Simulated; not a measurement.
**C2H6AlFS: one molecule under many settings**

Aim: run C2H6AlFS under a spread of inputs, and see what each costs and gives.

Method: the settings change from run to run; program: unnamed code, Gaussian basis.

## (1) The molecule

An earlier PBE0-D4 in a triple-zeta def2 set relaxation fixed the geometry.

SMILES `C[S][Al]([CH3])[F]`, 11 atoms, charge 0, spin multiplicity 1.

Atoms are counted from 1 here; the program's logs count them from 0.

Bond lengths: C1–S2 1.824 Å, C1–H6 1.089 Å, C1–H7 1.089 Å, C1–H8 1.089 Å, S2–Al3 2.166 Å, Al3–C4 1.940 Å, Al3–F5 1.651 Å, C4–H9 1.094 Å, C4–H10 1.094 Å, C4–H11 1.092 Å. Angles: S2–C1–H6 108.8°, S2–C1–H7 112.3°, S2–C1–H8 108.6°, H6–C1–H7 108.9°, H6–C1–H8 109.3°, H7–C1–H8 108.9°, C1–S2–Al3 101.1°, S2–Al3–C4 124.9°, S2–Al3–F5 115.0°, C4–Al3–F5 120.1°, Al3–C4–H9 111.7°, Al3–C4–H10 111.7°, Al3–C4–H11 110.3°, H9–C4–H10 107.2°, H9–C4–H11 107.9°, H10–C4–H11 107.9°.

## (2) wPBEh/STO-3G

Options: charge +1, multiplicity 2, restricted open-shell orbitals, relativity set to scalar, high accuracy.

Input file in.yaml:

```yaml
crystal:
  periodic: [false, false, false]
  atoms:
    - {symbol: C, position_ang: [-0.644854, 1.737601, 0.673963]}
    - {symbol: S, position_ang: [0.006237, 1.729212, -1.029756]}
    - {symbol: Al, position_ang: [0.566653, -0.351590, -1.251244]}
    - {symbol: C, position_ang: [0.347656, -1.711654, 0.114084]}
    - {symbol: F, position_ang: [1.220162, -0.745090, -2.715568]}
    - {symbol: H, position_ang: [-0.033643, 2.404031, 1.280824]}
    - {symbol: H, position_ang: [-0.639770, 0.745401, 1.123619]}
    - {symbol: H, position_ang: [-1.668350, 2.109073, 0.652412]}
    - {symbol: H, position_ang: [-0.702614, -1.839719, 0.391393]}
    - {symbol: H, position_ang: [0.894844, -1.460287, 1.027053]}
    - {symbol: H, position_ang: [0.718980, -2.673779, -0.246181]}
basis:
  gaussian: {orbitals: STO-3G}
total_charge: 1
magnetization: {spin_polarized: false, initial_magnetization: 1}
hamiltonian: {xc: {name: wPBEh}, pseudopotentials: {relativity: scalar}}
accuracy: high
output: {forces: true}
```

Started as:

```bash
> dft run in.yaml --threads 4 --pin off --events-out ev --progress --plain --max-ram 10444MiB
```

Output:

```text
Functional definition: wPBEh
  name "wPBEh"
  cite "Heyd, Scuseria & Ernzerhof, J. Chem. Phys. 118, 8207 (2003) doi:10.1063/1.1564060"
  cite "Krukau, Vydrov, Izmaylov & Scuseria, J. Chem. Phys. 125, 224106 (2006) doi:10.1063/1.2404663"
  cite "Heyd & Scuseria, J. Chem. Phys. 120, 7274 (2004) doi:10.1063/1.1668634"
  cite "Ernzerhof & Perdew, J. Chem. Phys. 109, 3313 (1998) doi:10.1063/1.476928"
  cite "Perdew, Burke & Ernzerhof, Phys. Rev. Lett. 77, 3865 (1996) doi:10.1103/PhysRevLett.77.3865"
  parent pbe
  parameter a = 0.25
  parameter omega = 0.11/bohr
  exchange = wpbe_x - a*pbe_x_sr(omega) + a*exact_x_sr(omega)
  correlation = pbe_c
797 factors; integrals over basis functions are off by at most 1.5e-8 eV
90 factors; integrals over basis functions are off by at most 5.8e-10 eV
mean field evaluation 1: about -22072.9568 eV, gradient 3.2e1 eV
mean field evaluation 2: about -22072.9110 eV, gradient 3.2e1 eV
mean field evaluation 4: about -22072.0650 eV, gradient 2.9e1 eV
mean field evaluation 8: about -22072.0491 eV, gradient 2.8e1 eV
mean field evaluation 16: about -22077.4949 eV, gradient 3.2e-2 eV
mean field evaluation 32: about -22076.5107 eV, gradient 3.7e0 eV
mean field -22077.49500594 eV, -811.3329768048 hartree, gradient 1.4e-8 eV, S^2 0.750000; 3 other end points of the search recorded, 0 dependent functions left out
the calculation of the forces begins
reference -22077.49500858 eV, -811.3329769017 hartree; 28, 27 occupied and 11, 12 virtual orbitals, 797 factors
Total energy: -22077.49500858 eV, -811.3329769017 hartree
Relativity: scalar
Atom 0 at    -0.644854     1.737601     0.673963 Å, force     0.147611    -0.436229    -0.326078 eV/Å
Atom 1 at     0.006237     1.729212    -1.029756 Å, force    -0.404825     1.427538     0.249194 eV/Å
Atom 2 at     0.566653    -0.351590    -1.251244 Å, force     0.943570    -3.238919    -0.541456 eV/Å
Atom 3 at     0.347656    -1.711654     0.114084 Å, force    -0.102643     1.172058    -0.434970 eV/Å
Atom 4 at     1.220162    -0.745090    -2.715568 Å, force    -0.483555     0.693217     0.849412 eV/Å
Atom 5 at    -0.033643     2.404031     1.280824 Å, force     0.283306     0.502665     0.216941 eV/Å
Atom 6 at    -0.639770     0.745401     1.123619 Å, force     0.043338    -0.413335     0.119954 eV/Å
Atom 7 at    -1.668350     2.109073     0.652412 Å, force    -0.476518     0.369940    -0.062678 eV/Å
Atom 8 at    -0.702614    -1.839719     0.391393 Å, force    -0.099660    -0.050553     0.004946 eV/Å
Atom 9 at     0.894844    -1.460287     1.027053 Å, force     0.082513    -0.010948     0.079274 eV/Å
Atom 10 at     0.718980    -2.673779    -0.246181 Å, force     0.066862    -0.015434    -0.154540 eV/Å
Dipole moment:    -0.218483     0.464518     0.299560 e Å
```

Wall time 1.9 s (4 threads of AMD EPYC 9R45, shared host).

Largest force 3.417 eV/Å.

## (3) wB97X/def2-SVPD

in.yaml: that of step 2 with these lines changed.

```diff
@@ -15,7 +15,3 @@
 basis:
-  gaussian: {orbitals: STO-3G}
-total_charge: 1
-magnetization: {spin_polarized: false, initial_magnetization: 1}
-hamiltonian: {xc: {name: wPBEh}, pseudopotentials: {relativity: scalar}}
-accuracy: high
-output: {forces: true}
+  gaussian: {orbitals: def2-SVPD}
+hamiltonian: {xc: {name: wB97X}}
```

Launched as before.

Output:

```text
Functional definition: wB97X
  name "wB97X"
  cite "Chai & Head-Gordon, J. Chem. Phys. 128, 084106 (2008) doi:10.1063/1.2834918"
  cite "Becke, J. Chem. Phys. 107, 8554 (1997) doi:10.1063/1.475007"
  parameter omega = 0.3/bohr
  parameter cx = 0.157706
  parameter cx1 = 0.726479
  parameter cx2 = 1.04760
  parameter cx3 = -5.70635
  parameter cx4 = 13.2794
  parameter css1 = -4.33879
  parameter css2 = 18.2308
  parameter css3 = -31.7430
  parameter css4 = 17.2901
  parameter cos1 = 2.37031
  parameter cos2 = -11.3995
  parameter cos3 = 6.58405
  parameter cos4 = -3.78132
  # The coefficients of nought are those of the uniform gas.
  exchange = spin_sum(e_x_unif_sr(omega)*poly(b97_u_x, 1 - cx, cx1, cx2, cx3, cx4)) + cx*exact_x_sr(omega)
      + exact_x_lr(omega)
  correlation = spin_sum(e_c_pw_same_spin*poly(b97_u_same, 1, css1, css2, css3, css4))
      + integral(e_c_pw_opposite_spin*poly(b97_u_opposite, 1, cos1, cos2, cos3, cos4))
1415 factors; their error is unknown
580 factors; integrals over basis functions are off by at most 2.0e-5 eV
mean field evaluation 1: about -22309.8665 eV, gradient 4.8e1 eV
mean field evaluation 2: about -22310.8461 eV, gradient 4.8e1 eV
mean field evaluation 4: about -22314.5010 eV, gradient 1.6e0 eV
mean field evaluation 8: about -22314.5116 eV, gradient 1.1e-1 eV
mean field evaluation 16: about -22314.5777 eV, gradient 1.1e-4 eV
mean field -22314.57772491 eV, -820.0456060263 hartree, gradient 3.3e-5 eV, S^2 0.000000; 0 other end points of the search recorded, 0 dependent functions left out
reference -22314.57767528 eV, -820.0456042024 hartree; 28, 28 occupied and 134, 134 virtual orbitals, 1415 factors
Total energy: -22314.57767528 eV, -820.0456042024 hartree
```

It took 2.1 s on 4 threads of AMD EPYC 9R45, shared host.

## (4) wB97X/def2-TZVPP

Options: multiplicity 3.

in.yaml: that of step 3 with these lines changed.

```diff
@@ -15,3 +15,4 @@
 basis:
-  gaussian: {orbitals: def2-SVPD}
+  gaussian: {orbitals: def2-TZVPP}
+magnetization: {spin_polarized: true, initial_magnetization: 2}
 hamiltonian: {xc: {name: wB97X}}
```

The command is unchanged.

Output:

```text
Functional definition: wB97X
  name "wB97X"
  cite "Chai & Head-Gordon, J. Chem. Phys. 128, 084106 (2008) doi:10.1063/1.2834918"
  cite "Becke, J. Chem. Phys. 107, 8554 (1997) doi:10.1063/1.475007"
  parameter omega = 0.3/bohr
  parameter cx = 0.157706
  parameter cx1 = 0.726479
  parameter cx2 = 1.04760
  parameter cx3 = -5.70635
  parameter cx4 = 13.2794
  parameter css1 = -4.33879
  parameter css2 = 18.2308
  parameter css3 = -31.7430
  parameter css4 = 17.2901
  parameter cos1 = 2.37031
  parameter cos2 = -11.3995
  parameter cos3 = 6.58405
  parameter cos4 = -3.78132
  # The coefficients of nought are those of the uniform gas.
  exchange = spin_sum(e_x_unif_sr(omega)*poly(b97_u_x, 1 - cx, cx1, cx2, cx3, cx4)) + cx*exact_x_sr(omega)
      + exact_x_lr(omega)
  correlation = spin_sum(e_c_pw_same_spin*poly(b97_u_same, 1, css1, css2, css3, css4))
      + integral(e_c_pw_opposite_spin*poly(b97_u_opposite, 1, cos1, cos2, cos3, cos4))
1440 factors; their error is unknown
339 factors; integrals over basis functions are off by at most 1.0e-5 eV
mean field evaluation 1: about -22312.0939 eV, gradient 4.3e1 eV
mean field evaluation 2: about -22312.5415 eV, gradient 4.7e1 eV
mean field evaluation 4: about -22319.9778 eV, gradient 2.4e0 eV
mean field evaluation 8: about -22320.0490 eV, gradient 2.2e-1 eV
mean field evaluation 16: about -22320.3295 eV, gradient 1.0e0 eV
mean field evaluation 32: about -22320.4262 eV, gradient 7.3e-3 eV
mean field evaluation 64: about -22320.4023 eV, gradient 1.6e0 eV
mean field -22320.42619070 eV, -820.2605331800 hartree, gradient 6.9e-6 eV, S^2 2.009376; 6 other end points of the search recorded, 0 dependent functions left out
reference -22320.42616718 eV, -820.2605323157 hartree; 29, 27 occupied and 232, 234 virtual orbitals, 1440 factors
Total energy: -22320.42616718 eV, -820.2605323157 hartree
```

It took 29 s on 4 threads of AMD EPYC 9R45, shared host; peak memory 1.6 GiB.

⟨S²⟩ 2.009.

## (5) PBE-QIDH/def2-TZVPP

Set apart from the defaults: multiplicity 3.

in.yaml: that of step 4 with these lines changed.

```diff
@@ -17,2 +17,2 @@
 magnetization: {spin_polarized: true, initial_magnetization: 2}
-hamiltonian: {xc: {name: wB97X}}
+hamiltonian: {xc: {name: PBE-QIDH}}
```

The command is unchanged.

Output:

```text
Functional definition: PBE-QIDH
  name "PBE-QIDH"
  cite "Brémond, Sancho-García, Pérez-Jiménez & Adamo, J. Chem. Phys. 141, 031101 (2014) doi:10.1063/1.4890314"
  cite "Perdew, Burke & Ernzerhof, Phys. Rev. Lett. 77, 3865 (1996) doi:10.1103/PhysRevLett.77.3865"
  parameter a = 3^(-1/3)
  parameter c = 1/3
  exchange = (1 - a)*pbe_x + a*exact_x
  correlation = (1 - c)*pbe_c + c*(mp2_os + mp2_ss)
1529 factors; integrals over basis functions are off by at most 1.2e-3 eV
mean field evaluation 1: about -22288.3264 eV, gradient 3.9e1 eV
mean field evaluation 2: about -22288.3298 eV, gradient 3.9e1 eV
mean field evaluation 4: about -22295.3493 eV, gradient 3.6e0 eV
mean field evaluation 8: about -22295.4834 eV, gradient 5.7e-1 eV
mean field evaluation 16: about -22295.5294 eV, gradient 2.6e-1 eV
mean field evaluation 32: about -22295.9250 eV, gradient 5.7e-4 eV
mean field evaluation 64: about -22295.9052 eV, gradient 1.5e0 eV
mean field -22295.92497386 eV, -819.3601300684 hartree, gradient 2.6e-7 eV, S^2 2.021873; 6 other end points of the search recorded, 0 dependent functions left out
13 core orbitals not correlated: weight in the atoms' cores, before any rotation towards them, 1.000 or more for the frozen orbitals, at most 0.000 for the correlated occupied ones
reference -22295.92498888 eV, -819.3601306207 hartree; 16, 14 occupied and 232, 234 virtual orbitals, 1529 factors
second order -25.43952247 eV of doubles, -0.00000000 eV of singles
Total energy: -22304.40482971 eV, -819.6717590231 hartree
```

Run time: 17 s. Hardware: 4 threads of AMD EPYC 9R45, shared host; peak memory 0.89 GiB.

⟨S²⟩ 2.022.

## (6) wPBEh/aug-cc-pVTZ

in.yaml: that of step 5 with these lines changed.

```diff
@@ -15,4 +15,4 @@
 basis:
-  gaussian: {orbitals: def2-TZVPP}
-magnetization: {spin_polarized: true, initial_magnetization: 2}
-hamiltonian: {xc: {name: PBE-QIDH}}
+  gaussian: {orbitals: aug-cc-pVTZ}
+hamiltonian: {xc: {name: wPBEh}}
+output: {forces: true}
```

Launched as before.

Output:

```text
Functional definition: wPBEh
  name "wPBEh"
  cite "Heyd, Scuseria & Ernzerhof, J. Chem. Phys. 118, 8207 (2003) doi:10.1063/1.1564060"
  cite "Krukau, Vydrov, Izmaylov & Scuseria, J. Chem. Phys. 125, 224106 (2006) doi:10.1063/1.2404663"
  cite "Heyd & Scuseria, J. Chem. Phys. 120, 7274 (2004) doi:10.1063/1.1668634"
  cite "Ernzerhof & Perdew, J. Chem. Phys. 109, 3313 (1998) doi:10.1063/1.476928"
  cite "Perdew, Burke & Ernzerhof, Phys. Rev. Lett. 77, 3865 (1996) doi:10.1103/PhysRevLett.77.3865"
  parent pbe
  parameter a = 0.25
  parameter omega = 0.11/bohr
  exchange = wpbe_x - a*pbe_x_sr(omega) + a*exact_x_sr(omega)
  correlation = pbe_c
1704 factors; their error is unknown
171 factors; integrals over basis functions are off by at most 1.7e-6 eV
mean field evaluation 1: about -22302.7200 eV, gradient 8.1e1 eV
mean field evaluation 2: about -22290.1883 eV, gradient 1.1e2 eV
mean field evaluation 4: about -22316.3611 eV, gradient 6.2e0 eV
mean field evaluation 8: about -22316.4352 eV, gradient 3.4e-1 eV
mean field evaluation 16: about -22316.4800 eV, gradient 8.1e-4 eV
mean field -22316.47998256 eV, -820.1155127055 hartree, gradient 6.0e-5 eV, S^2 0.000000; 0 other end points of the search recorded, 0 dependent functions left out
the calculation of the forces begins
reference -22316.48004893 eV, -820.1155151448 hartree; 28, 28 occupied and 348, 348 virtual orbitals, 1704 factors
Total energy: -22316.48004893 eV, -820.1155151448 hartree
Atom 0 at    -0.644854     1.737601     0.673963 Å, force    -0.061120     0.022615     0.144837 eV/Å
Atom 1 at     0.006237     1.729212    -1.029756 Å, force     0.015845     0.092946    -0.094310 eV/Å
Atom 2 at     0.566653    -0.351590    -1.251244 Å, force    -0.090916     0.008646     0.226962 eV/Å
Atom 3 at     0.347656    -1.711654     0.114084 Å, force    -0.003349    -0.071868     0.050182 eV/Å
Atom 4 at     1.220162    -0.745090    -2.715568 Å, force     0.122435    -0.073753    -0.273127 eV/Å
Atom 5 at    -0.033643     2.404031     1.280824 Å, force    -0.025942    -0.023799    -0.020616 eV/Å
Atom 6 at    -0.639770     0.745401     1.123619 Å, force     0.001114     0.037044    -0.018235 eV/Å
Atom 7 at    -1.668350     2.109073     0.652412 Å, force     0.038349    -0.012690     0.004482 eV/Å
Atom 8 at    -0.702614    -1.839719     0.391393 Å, force     0.040303     0.003092    -0.005381 eV/Å
Atom 9 at     0.894844    -1.460287     1.027053 Å, force    -0.023375    -0.012001    -0.030437 eV/Å
Atom 10 at     0.718980    -2.673779    -0.246181 Å, force    -0.013344     0.029770     0.015645 eV/Å
Dipole moment:    -0.211342    -0.131097     0.631090 e Å
```

It took 5.5 s on 4 threads of AMD EPYC 9R45, shared host; peak memory 1.8 GiB.

Largest force 0.308 eV/Å, dipole 3.26 D.

## (7) PBE0/def2-TZVP

Set apart from the defaults: atoms shaken by 0.03 Å, high accuracy, the search for lower states set to full.

Input file in.yaml:

```yaml
crystal:
  periodic: [false, false, false]
  atoms:
    - {symbol: C, position_ang: [-0.676051, 1.764582, 0.680912]}
    - {symbol: S, position_ang: [-0.064795, 1.729420, -1.039550]}
    - {symbol: Al, position_ang: [0.525846, -0.356414, -1.289435]}
    - {symbol: C, position_ang: [0.380243, -1.679717, 0.132704]}
    - {symbol: F, position_ang: [1.192520, -0.690111, -2.736124]}
    - {symbol: H, position_ang: [-0.057447, 2.443932, 1.255232]}
    - {symbol: H, position_ang: [-0.585027, 0.778116, 1.155418]}
    - {symbol: H, position_ang: [-1.639043, 2.104115, 0.650111]}
    - {symbol: H, position_ang: [-0.691633, -1.896280, 0.398224]}
    - {symbol: H, position_ang: [0.900268, -1.463638, 1.034121]}
    - {symbol: H, position_ang: [0.768361, -2.713122, -0.236100]}
basis:
  gaussian: {orbitals: def2-TZVP}
hamiltonian: {xc: {name: PBE0}}
accuracy: high
scf: {lower_state_search: full}
output: {forces: true}
```

The command is unchanged.

Output:

```text
Functional definition: PBE0
  name "PBE0"
  cite "Adamo & Barone, J. Chem. Phys. 110, 6158 (1999) doi:10.1063/1.478522"
  cite "Perdew, Burke & Ernzerhof, Phys. Rev. Lett. 77, 3865 (1996) doi:10.1103/PhysRevLett.77.3865"
  parent pbe
  parameter a = 0.25
  parameter kappa = 0.804
  parameter beta = 0.06672455060314922
  exchange = (1 - a)*pbe_x(kappa = kappa, mu = beta*pi^2/3) + a*exact_x
  correlation = pbe_c(beta = beta)
3682 factors; integrals over basis functions are off by at most 2.5e-8 eV
mean field evaluation 1: about -22304.1186 eV, gradient 7.2e1 eV
mean field evaluation 2: about -22304.3074 eV, gradient 7.2e1 eV
mean field evaluation 4: about -22314.6325 eV, gradient 1.1e1 eV
mean field evaluation 8: about -22314.8548 eV, gradient 1.2e0 eV
mean field evaluation 16: about -22314.8580 eV, gradient 1.2e-4 eV
mean field -22314.85796547 eV, -820.0559046771 hartree, gradient 4.4e-8 eV, S^2 0.000000; 0 other end points of the search recorded, 0 dependent functions left out
the calculation of the forces begins
reference -22314.85796880 eV, -820.0559047993 hartree; 28, 28 occupied and 175, 175 virtual orbitals, 3682 factors
Total energy: -22314.85796880 eV, -820.0559047993 hartree
Atom 0 at    -0.676051     1.764582     0.680912 Å, force     2.737153    -1.258012     0.013526 eV/Å
Atom 1 at    -0.064795     1.729420    -1.039550 Å, force     0.091685    -0.142037    -0.104850 eV/Å
Atom 2 at     0.525846    -0.356414    -1.289435 Å, force    -0.212620     0.388236     0.912696 eV/Å
Atom 3 at     0.380243    -1.679717     0.132704 Å, force    -0.888910    -2.386580    -1.430600 eV/Å
Atom 4 at     1.192520    -0.690111    -2.736124 Å, force     0.220511    -0.232067    -0.602239 eV/Å
Atom 5 at    -0.057447     2.443932     1.255232 Å, force     0.105372     0.232499     0.044010 eV/Å
Atom 6 at    -0.585027     0.778116     1.155418 Å, force    -0.290767     0.249997    -0.139433 eV/Å
Atom 7 at    -1.639043     2.104115     0.650111 Å, force    -2.625365     0.737447     0.111944 eV/Å
Atom 8 at    -0.691633    -1.896280     0.398224 Å, force     0.822456     0.361704    -0.161044 eV/Å
Atom 9 at     0.900268    -1.463638     1.034121 Å, force     0.510060     0.340621     0.852286 eV/Å
Atom 10 at     0.768361    -2.713122    -0.236100 Å, force    -0.469577     1.708191     0.503704 eV/Å
Dipole moment:    -0.207590    -0.174828     0.591343 e Å
```

Run time: 6 s. Hardware: 4 threads of AMD EPYC 9R45, shared host; peak memory 1.2 GiB.

Largest force 3.012 eV/Å, dipole 3.13 D.

## (8) r2SCAN50/pcseg-2

Set apart from the defaults: D4 dispersion, relativity set to scalar.

Input file in.yaml:

```yaml
crystal:
  periodic: [false, false, false]
  atoms:
    - {symbol: C, position_ang: [-0.644854, 1.737601, 0.673963]}
    - {symbol: S, position_ang: [0.006237, 1.729212, -1.029756]}
    - {symbol: Al, position_ang: [0.566653, -0.351590, -1.251244]}
    - {symbol: C, position_ang: [0.347656, -1.711654, 0.114084]}
    - {symbol: F, position_ang: [1.220162, -0.745090, -2.715568]}
    - {symbol: H, position_ang: [-0.033643, 2.404031, 1.280824]}
    - {symbol: H, position_ang: [-0.639770, 0.745401, 1.123619]}
    - {symbol: H, position_ang: [-1.668350, 2.109073, 0.652412]}
    - {symbol: H, position_ang: [-0.702614, -1.839719, 0.391393]}
    - {symbol: H, position_ang: [0.894844, -1.460287, 1.027053]}
    - {symbol: H, position_ang: [0.718980, -2.673779, -0.246181]}
basis:
  gaussian: {orbitals: pcseg-2}
hamiltonian: {xc: {name: r2SCAN50}, dispersion: d4, pseudopotentials: {relativity: scalar}}
output: {forces: true}
```

Launched as before.

Output:

```text
Functional definition: r2SCAN50
  name "r2SCAN50"
  cite "Bursch, Neugebauer, Ehlert & Grimme, J. Chem. Phys. 156, 134105 (2022) doi:10.1063/5.0086040"
  cite "Furness, Kaplan, Ning, Perdew & Sun, J. Phys. Chem. Lett. 11, 8208 (2020) doi:10.1021/acs.jpclett.0c02405"
  cite "Furness, Kaplan, Ning, Perdew & Sun, J. Phys. Chem. Lett. 11, 9248 (2020) doi:10.1021/acs.jpclett.0c03077"
  parent r2scan
  parameter a = 0.5
  parameter k0 = 0.174
  parameter k1 = 0.065
  parameter a1 = 4.9479
  exchange = (1 - a)*r2scan_x(k0 = k0, k1 = k1, a1 = a1) + a*exact_x
  correlation = r2scan_c
1460 factors; their error is unknown
mean field evaluation 1: about -22355.3222 eV, gradient 5.9e1 eV
mean field evaluation 2: about -22356.6623 eV, gradient 5.4e1 eV
mean field evaluation 4: about -22362.1544 eV, gradient 1.7e0 eV
mean field evaluation 8: about -22362.3949 eV, gradient 4.9e-2 eV
mean field evaluation 16: about -22362.3949 eV, gradient 2.8e-5 eV
mean field -22362.39489279 eV, -821.8028545345 hartree, gradient 2.8e-5 eV, S^2 0.000000; 0 other end points of the search recorded, 0 dependent functions left out
the calculation of the forces begins
reference -22362.39490336 eV, -821.8028549227 hartree; 28, 28 occupied and 214, 214 virtual orbitals, 1460 factors
Total energy: -22362.47042955 eV, -821.8056304591 hartree
Relativity: scalar
Atom 0 at    -0.644854     1.737601     0.673963 Å, force    -0.033995     0.022800     0.076494 eV/Å
Atom 1 at     0.006237     1.729212    -1.029756 Å, force    -0.026271    -0.295180     0.247047 eV/Å
Atom 2 at     0.566653    -0.351590    -1.251244 Å, force     0.169611    -0.064292    -0.407061 eV/Å
Atom 3 at     0.347656    -1.711654     0.114084 Å, force    -0.006549    -0.039376     0.037747 eV/Å
Atom 4 at     1.220162    -0.745090    -2.715568 Å, force    -0.289809     0.172341     0.652001 eV/Å
Atom 5 at    -0.033643     2.404031     1.280824 Å, force    -0.204412    -0.231823    -0.217137 eV/Å
Atom 6 at    -0.639770     0.745401     1.123619 Å, force    -0.001843     0.319994    -0.142858 eV/Å
Atom 7 at    -1.668350     2.109073     0.652412 Å, force     0.354409    -0.131273    -0.003185 eV/Å
Atom 8 at    -0.702614    -1.839719     0.391393 Å, force     0.321259     0.034973    -0.082603 eV/Å
Atom 9 at     0.894844    -1.460287     1.027053 Å, force    -0.166883    -0.080757    -0.276557 eV/Å
Atom 10 at     0.718980    -2.673779    -0.246181 Å, force    -0.115517     0.292593     0.116112 eV/Å
Dipole moment:    -0.216556    -0.160195     0.662148 e Å
```

Run time: 2.5 s. Hardware: 4 threads of AMD EPYC 9R45, shared host; peak memory 0.73 GiB.

Largest force 0.734 eV/Å, dipole 3.43 D.

(Continued in part 2 of 2.)
